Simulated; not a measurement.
# Molecular dynamics of Ba₄La₄Ti₄Cu₃O₂₂, charge -1

input.yaml

```yaml
accuracy: low
crystal:
  lattice:
    - [-4.000583, -4.000583, 0.0]
    - [4.000583, -4.000583, 0.0]
    - [0.0, 0.0, 16.184263]
  atoms:
    - { symbol: Ba, position: [0.0, 0.5, 0.265645] }
    - { symbol: Ba, position: [0.0, 0.5, 0.734355] }
    - { symbol: La, position: [0.0, 0.5, 0.5] }
    - { symbol: La, position: [0.0, 0.5, 0.0] }
    - { symbol: Ti, position: [0.5, 0.5, 0.126935] }
    - { symbol: Ti, position: [0.5, 0.5, 0.873065] }
    - { symbol: Cu, position: [0.5, 0.5, 0.389074] }
    - { symbol: Cu, position: [0.5, 0.5, 0.610926] }
    - { symbol: O, position: [0.5, 0.5, 0.243086] }
    - { symbol: O, position: [0.5, 0.5, 0.756914] }
    - { symbol: O, position: [0.25, 0.25, 0.401379] }
    - { symbol: O, position: [0.25, 0.25, 0.598621] }
    - { symbol: O, position: [0.25, 0.75, 0.401379] }
    - { symbol: O, position: [0.25, 0.75, 0.598621] }
    - { symbol: O, position: [0.5, 0.5, 0.0] }
    - { symbol: O, position: [0.25, 0.25, 0.114757] }
    - { symbol: O, position: [0.25, 0.25, 0.885243] }
    - { symbol: O, position: [0.25, 0.75, 0.114757] }
    - { symbol: O, position: [0.25, 0.75, 0.885243] }
    - { symbol: Ba, position: [0.5, 0.0, 0.265645] }
    - { symbol: Ba, position: [0.5, 0.0, 0.734355] }
    - { symbol: La, position: [0.5, 0.0, 0.5] }
    - { symbol: La, position: [0.5, 0.0, 0.0] }
    - { symbol: Ti, position: [0.0, 0.0, 0.126935] }
    - { symbol: Ti, position: [0.0, 0.0, 0.873065] }
    - { symbol: Cu, position: [0.0, 0.0, 0.389074] }
    - { symbol: O, position: [0.0, 0.0, 0.243086] }
    - { symbol: O, position: [0.0, 0.0, 0.756914] }
    - { symbol: O, position: [0.75, 0.75, 0.401379] }
    - { symbol: O, position: [0.75, 0.75, 0.598621] }
    - { symbol: O, position: [0.75, 0.25, 0.401379] }
    - { symbol: O, position: [0.75, 0.25, 0.598621] }
    - { symbol: O, position: [0.0, 0.0, 0.0] }
    - { symbol: O, position: [0.75, 0.75, 0.114757] }
    - { symbol: O, position: [0.75, 0.75, 0.885243] }
    - { symbol: O, position: [0.75, 0.25, 0.114757] }
    - { symbol: O, position: [0.75, 0.25, 0.885243] }
total_charge: -1
basis:
  ecutwfc: 420.0
kpoints:
  mp_grid: { grid: [2, 2, 1] }
hamiltonian:
  xc: pbe
scf:
  occupations: { method: fermi_dirac, width: 0.05 }
  lower_state_search: "off"
md:
  timestep: 1.5
  n_steps: 80
  ensemble: nve
  temperature: 1170.0
  initial_velocities: maxwell_boltzmann
  seed: 998046
```

Command:

```bash
$ dft run input.yaml --threads 4 --pin off --max-ram 10240MiB --backend cpu --events-out ev --progress --plain --runs-dir out
```

It starts from an unrelaxed structure (largest force component 2.51 eV/Å).

Output, in part (one step line in 3):

```
md step     0: t =     0.00 fs  T =  1170.0 K  F+E_penalty+E_count = -91189.88917497 eV  E_kin = 5.444431 eV  conserved = -91184.44474381 eV  (19 SCF iters)
md step     3: t =     4.50 fs  T =  1121.4 K  F+E_penalty+E_count = -91189.66306511 eV  E_kin = 5.218306 eV  conserved = -91184.44475948 eV  (17 SCF iters)
md step     6: t =     9.00 fs  T =  1037.5 K  F+E_penalty+E_count = -91189.27337818 eV  E_kin = 4.828085 eV  conserved = -91184.44529272 eV  (11 SCF iters)
md step     9: t =    13.50 fs  T =   918.3 K  F+E_penalty+E_count = -91188.71661646 eV  E_kin = 4.273104 eV  conserved = -91184.44351244 eV  (6 SCF iters)
md step    12: t =    18.00 fs  T =   821.2 K  F+E_penalty+E_count = -91188.26281632 eV  E_kin = 3.821128 eV  conserved = -91184.44168805 eV  (6 SCF iters)
md step    15: t =    22.50 fs  T =   794.6 K  F+E_penalty+E_count = -91188.14127148 eV  E_kin = 3.697515 eV  conserved = -91184.44375631 eV  (5 SCF iters)
md step    18: t =    27.00 fs  T =   796.2 K  F+E_penalty+E_count = -91188.14941017 eV  E_kin = 3.704803 eV  conserved = -91184.44460766 eV  (6 SCF iters)
md step    21: t =    31.50 fs  T =   794.5 K  F+E_penalty+E_count = -91188.14240008 eV  E_kin = 3.697248 eV  conserved = -91184.44515196 eV  (7 SCF iters)
md step    24: t =    36.00 fs  T =   777.9 K  F+E_penalty+E_count = -91188.06489964 eV  E_kin = 3.619905 eV  conserved = -91184.44499500 eV  (7 SCF iters)
md step    27: t =    40.50 fs  T =   760.2 K  F+E_penalty+E_count = -91187.98095687 eV  E_kin = 3.537573 eV  conserved = -91184.44338422 eV  (10 SCF iters)
md step    30: t =    45.00 fs  T =   780.6 K  F+E_penalty+E_count = -91188.07682974 eV  E_kin = 3.632582 eV  conserved = -91184.44424735 eV  (20 SCF iters)
md step    33: t =    49.50 fs  T =   812.5 K  F+E_penalty+E_count = -91188.22786963 eV  E_kin = 3.780999 eV  conserved = -91184.44687103 eV  (7 SCF iters)
md step    36: t =    54.00 fs  T =   786.7 K  F+E_penalty+E_count = -91188.10699000 eV  E_kin = 3.660740 eV  conserved = -91184.44624989 eV  (14 SCF iters)
md step    39: t =    58.50 fs  T =   712.6 K  F+E_penalty+E_count = -91187.75882951 eV  E_kin = 3.315831 eV  conserved = -91184.44299850 eV  (8 SCF iters)
md step    42: t =    63.00 fs  T =   671.8 K  F+E_penalty+E_count = -91187.56775498 eV  E_kin = 3.126058 eV  conserved = -91184.44169650 eV  (7 SCF iters)
md step    45: t =    67.50 fs  T =   695.7 K  F+E_penalty+E_count = -91187.68124662 eV  E_kin = 3.237283 eV  conserved = -91184.44396367 eV  (6 SCF iters)
md step    48: t =    72.00 fs  T =   727.3 K  F+E_penalty+E_count = -91187.82941145 eV  E_kin = 3.384157 eV  conserved = -91184.44525482 eV  (7 SCF iters)
md step    51: t =    76.50 fs  T =   728.0 K  F+E_penalty+E_count = -91187.83224108 eV  E_kin = 3.387752 eV  conserved = -91184.44448881 eV  (6 SCF iters)
md step    54: t =    81.00 fs  T =   719.0 K  F+E_penalty+E_count = -91187.78852957 eV  E_kin = 3.345594 eV  conserved = -91184.44293535 eV  (6 SCF iters)
md step    57: t =    85.50 fs  T =   743.4 K  F+E_penalty+E_count = -91187.90233846 eV  E_kin = 3.459499 eV  conserved = -91184.44283906 eV  (8 SCF iters)
md step    60: t =    90.00 fs  T =   803.7 K  F+E_penalty+E_count = -91188.18490798 eV  E_kin = 3.739716 eV  conserved = -91184.44519151 eV  (17 SCF iters)
md step    63: t =    94.50 fs  T =   837.9 K  F+E_penalty+E_count = -91188.34698363 eV  E_kin = 3.899249 eV  conserved = -91184.44773489 eV  (7 SCF iters)
md step    66: t =    99.00 fs  T =   783.3 K  F+E_penalty+E_count = -91188.09258915 eV  E_kin = 3.645119 eV  conserved = -91184.44746966 eV  (7 SCF iters)
md step    69: t =   103.50 fs  T =   663.6 K  F+E_penalty+E_count = -91187.53105336 eV  E_kin = 3.088052 eV  conserved = -91184.44300136 eV  (8 SCF iters)
md step    72: t =   108.00 fs  T =   608.3 K  F+E_penalty+E_count = -91187.27107044 eV  E_kin = 2.830774 eV  conserved = -91184.44029643 eV  (6 SCF iters)
md step    75: t =   112.50 fs  T =   684.6 K  F+E_penalty+E_count = -91187.63028677 eV  E_kin = 3.185682 eV  conserved = -91184.44460452 eV  (7 SCF iters)
md step    78: t =   117.00 fs  T =   785.3 K  F+E_penalty+E_count = -91188.10112312 eV  E_kin = 3.654166 eV  conserved = -91184.44695739 eV  (7 SCF iters)
md step    80: t =   120.00 fs  T =   821.1 K  F+E_penalty+E_count = -91188.26679514 eV  E_kin = 3.820794 eV  conserved = -91184.44600156 eV  (21 SCF iters)
```

All steps were run. The conserved energy stayed within 0.13 meV per atom of its start (net change -0.034 meV per atom), so the integration is sound. A run of 0.12 ps of so small a system gives no equilibrium averages. Limits of this set-up: coarse k mesh, no spin, though dangling bonds at a vacancy may carry it, a small cell, in which the defect meets its images, low accuracy level, charged cell in a uniform background, uncorrected.

Mean squared displacements from the first frame to the last, about the centre of mass: Ba 0.10 Å², La 0.07 Å², Ti 0.04 Å², Cu 0.07 Å², O 0.14 Å².

Last frame:

```xyz
37
Lattice="-4.0006 -4.0006 0.0000 4.0006 -4.0006 0.0000 0.0000 0.0000 16.1843" Properties=species:S:1:pos:R:3
Ba 1.692 -2.079 4.487
Ba 1.780 -1.702 11.643
La 2.023 -2.143 8.219
La 2.196 -2.067 -0.003
Ti 0.028 -3.917 2.106
Ti 0.181 -3.950 14.051
Cu -0.177 -4.008 6.330
Cu -0.064 -3.938 9.611
O 0.103 -4.202 3.912
O -0.142 -4.057 12.217
O -0.240 -1.923 6.585
O -0.384 -2.072 10.049
O 1.813 -3.961 6.594
O 1.783 -3.947 9.557
O 0.230 -3.928 -0.023
O 0.067 -2.023 2.195
O 0.478 -2.162 14.163
O 2.373 -3.819 1.912
O 2.024 -4.393 14.261
Ba -2.133 -2.015 4.356
Ba -2.172 -1.939 11.788
La -1.972 -2.042 8.249
La -1.602 -1.978 -0.082
Ti 0.144 0.161 2.129
Ti 0.196 0.003 14.141
Cu -0.251 -0.081 6.155
O 0.272 0.282 3.987
O 0.131 0.192 12.285
O -0.142 -6.060 6.461
O 0.131 -5.746 9.316
O -2.136 -4.051 6.644
O -1.974 -4.251 9.672
O 0.238 -0.414 -0.031
O 0.721 -6.132 1.723
O 0.020 -6.128 14.432
O -1.704 -4.420 1.906
O -1.795 -3.894 14.470
```

The run took 17 min on 4 threads of AMD EPYC 7R43 64-Core Processor (Zen 3), on a shared host, peak memory 2.5 GiB.
